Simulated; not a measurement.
**Molecular dynamics of Li₃Ti₄O₁₀, charge -1**

input.yaml

```yaml
crystal:
  lattice:
    - [3.089121, -7.906559, 0.0]
    - [3.089121, 7.906559, 0.0]
    - [0.0, 0.0, 5.247143]
  atoms:
    - { symbol: Li, position: [0.46507789, 0.52987588, 0.70939301] }
    - { symbol: Li, position: [0.44784738, 0.35618809, 0.11908541] }
    - { symbol: Li, position: [0.71076433, 0.80564417, 0.2245488] }
    - { symbol: Ti, position: [0.33605473, 0.06588565, 0.59679246] }
    - { symbol: Ti, position: [0.03866753, 0.31882133, 0.16936189] }
    - { symbol: Ti, position: [0.97747493, 0.70593219, 0.08827963] }
    - { symbol: Ti, position: [0.7504844, 1.05303606, 0.67625862] }
    - { symbol: O, position: [0.59266425, 0.10404788, 0.5885098] }
    - { symbol: O, position: [0.26928104, 0.38751671, 0.04752178] }
    - { symbol: O, position: [0.49905606, 0.36389063, 0.52252503] }
    - { symbol: O, position: [0.76164812, 0.03576605, 1.05941274] }
    - { symbol: O, position: [0.13001294, 0.87909469, 0.38025514] }
    - { symbol: O, position: [1.02914334, 0.27015679, 0.49827805] }
    - { symbol: O, position: [0.17209385, 0.98667725, 0.90573402] }
    - { symbol: O, position: [0.72068037, 0.62168628, -0.00390979] }
    - { symbol: O, position: [0.67929799, 0.82364986, 0.57764151] }
    - { symbol: O, position: [-0.0132072, 0.4945823, 0.08883111] }
total_charge: -1
basis:
  ecutwfc: 420.0
kpoints:
  mp_grid: { grid: [2, 2, 2] }
hamiltonian:
  xc: pbesol
scf:
  occupations: { method: fermi_dirac, width: 0.05 }
  lower_state_search: "off"
md:
  timestep: 1.5
  n_steps: 140
  ensemble: nve
  temperature: 2400.0
  initial_velocities: maxwell_boltzmann
  seed: 117501
```

Launched with:

```bash
$ dft run input.yaml --threads 1 --pin off --max-ram 3072MiB --backend cpu --events-out ev --progress --plain --runs-dir out
```

It goes on from the last frame of an earlier run, with new velocities.

Output, in part (step lines):

```
md step     0: t =     0.00 fs  T =  2400.0 K  F+E_penalty+E_count = -16126.91685646 eV  E_kin = 4.963584 eV  conserved = -16121.95327250 eV  (14 SCF iters)
md step     1: t =     1.50 fs  T =  2381.6 K  F+E_penalty+E_count = -16126.87904423 eV  E_kin = 4.925433 eV  conserved = -16121.95361166 eV  (12 SCF iters)
md step     2: t =     3.00 fs  T =  2354.2 K  F+E_penalty+E_count = -16126.82298290 eV  E_kin = 4.868918 eV  conserved = -16121.95406523 eV  (13 SCF iters)
md step     3: t =     4.50 fs  T =  2314.8 K  F+E_penalty+E_count = -16126.74161218 eV  E_kin = 4.787304 eV  conserved = -16121.95430862 eV  (13 SCF iters)
md step     4: t =     6.00 fs  T =  2261.1 K  F+E_penalty+E_count = -16126.63057032 eV  E_kin = 4.676387 eV  conserved = -16121.95418291 eV  (13 SCF iters)
md step     5: t =     7.50 fs  T =  2193.7 K  F+E_penalty+E_count = -16126.49060449 eV  E_kin = 4.536842 eV  conserved = -16121.95376254 eV  (7 SCF iters)
md step     6: t =     9.00 fs  T =  2114.6 K  F+E_penalty+E_count = -16126.32669443 eV  E_kin = 4.373422 eV  conserved = -16121.95327272 eV  (5 SCF iters)
md step     7: t =    10.50 fs  T =  2027.0 K  F+E_penalty+E_count = -16126.14502820 eV  E_kin = 4.192107 eV  conserved = -16121.95292100 eV  (5 SCF iters)
[... lines left out ...]
md step   140: t =   210.00 fs  T =  1164.4 K  F+E_penalty+E_count = -16124.35318524 eV  E_kin = 2.408125 eV  conserved = -16121.94506014 eV  (12 SCF iters)
```

The steps, from the saved trajectory:

| time (fs) | T (K) | potential energy less start (eV) | conserved less start (meV/atom) |
| --- | --- | --- | --- |
| 0.0 | 2400 | 0.000 | 0.00 |
| 6.0 | 2261 | 0.286 | -0.05 |
| 12.0 | 1933 | 0.967 | 0.03 |
| 18.0 | 1534 | 1.795 | 0.20 |
| 24.0 | 1398 | 2.076 | 0.23 |
| 30.0 | 1466 | 1.930 | -0.15 |
| 36.0 | 1203 | 2.481 | 0.30 |
| 42.0 | 1245 | 2.394 | 0.30 |
| 48.0 | 1671 | 1.509 | 0.07 |
| 54.0 | 2031 | 0.762 | -0.03 |
| 60.0 | 2152 | 0.513 | -0.01 |
| 66.0 | 2109 | 0.603 | 0.01 |
| 72.0 | 1968 | 0.891 | -0.14 |
| 78.0 | 1548 | 1.763 | 0.14 |
| 84.0 | 1363 | 2.148 | 0.23 |
| 90.0 | 1576 | 1.703 | -0.03 |
| 96.0 | 1740 | 1.365 | -0.01 |
| 102.0 | 1828 | 1.185 | 0.07 |
| 108.0 | 1929 | 0.974 | -0.04 |
| 114.0 | 1882 | 1.070 | -0.04 |
| 120.0 | 1758 | 1.331 | 0.21 |
| 126.0 | 1862 | 1.112 | -0.05 |
| 132.0 | 1829 | 1.180 | -0.06 |
| 138.0 | 1791 | 1.261 | 0.02 |
| 144.0 | 1789 | 1.262 | -0.14 |
| 150.0 | 1663 | 1.524 | 0.03 |
| 156.0 | 1717 | 1.413 | -0.01 |
| 162.0 | 1828 | 1.181 | -0.12 |
| 168.0 | 1876 | 1.084 | 0.07 |
| 174.0 | 2046 | 0.731 | -0.06 |
| 180.0 | 2155 | 0.501 | -0.29 |
| 186.0 | 1901 | 1.033 | 0.08 |
| 192.0 | 1864 | 1.111 | 0.15 |
| 198.0 | 2103 | 0.606 | -0.48 |
| 204.0 | 1636 | 1.580 | -0.01 |
| 210.0 | 1164 | 2.564 | 0.48 |

All steps were run. The conserved energy stayed within 0.51 meV per atom of its start (net change 0.48 meV per atom), so the integration is sound. A run of 0.21 ps of so small a system gives no equilibrium averages. Limits of this set-up: coarse k mesh, charged cell in a uniform background, uncorrected.

Mean squared displacements from the first frame to the last, about the centre of mass: Li 2.42 Å², Ti 0.40 Å², O 0.46 Å².

Last frame:

```xyz
17
Lattice="3.0891 -7.9066 0.0000 3.0891 7.9066 0.0000 0.0000 0.0000 5.2471" Properties=species:S:1:pos:R:3
Li 3.334 -1.085 4.303
Li 2.236 0.340 2.263
Li 4.232 0.981 0.757
Ti 1.131 -2.230 3.527
Ti 1.236 2.330 0.062
Ti 5.649 -2.178 0.972
Ti 5.303 2.248 3.152
O 1.979 -3.687 3.124
O 2.428 0.995 -0.143
O 2.247 -1.090 3.113
O 2.357 -5.460 5.141
O 2.671 5.952 2.723
O 3.905 -5.897 1.991
O 4.023 5.856 5.293
O 4.478 -0.990 0.398
O 3.856 1.689 2.616
O 1.938 4.219 0.393
```

Run time: 16 min on 1 thread of Intel(R) Xeon(R) Platinum 8259CL CPU @ 2.50GHz (Skylake/Cascade Lake), on a shared host, peak memory 0.74 GiB.
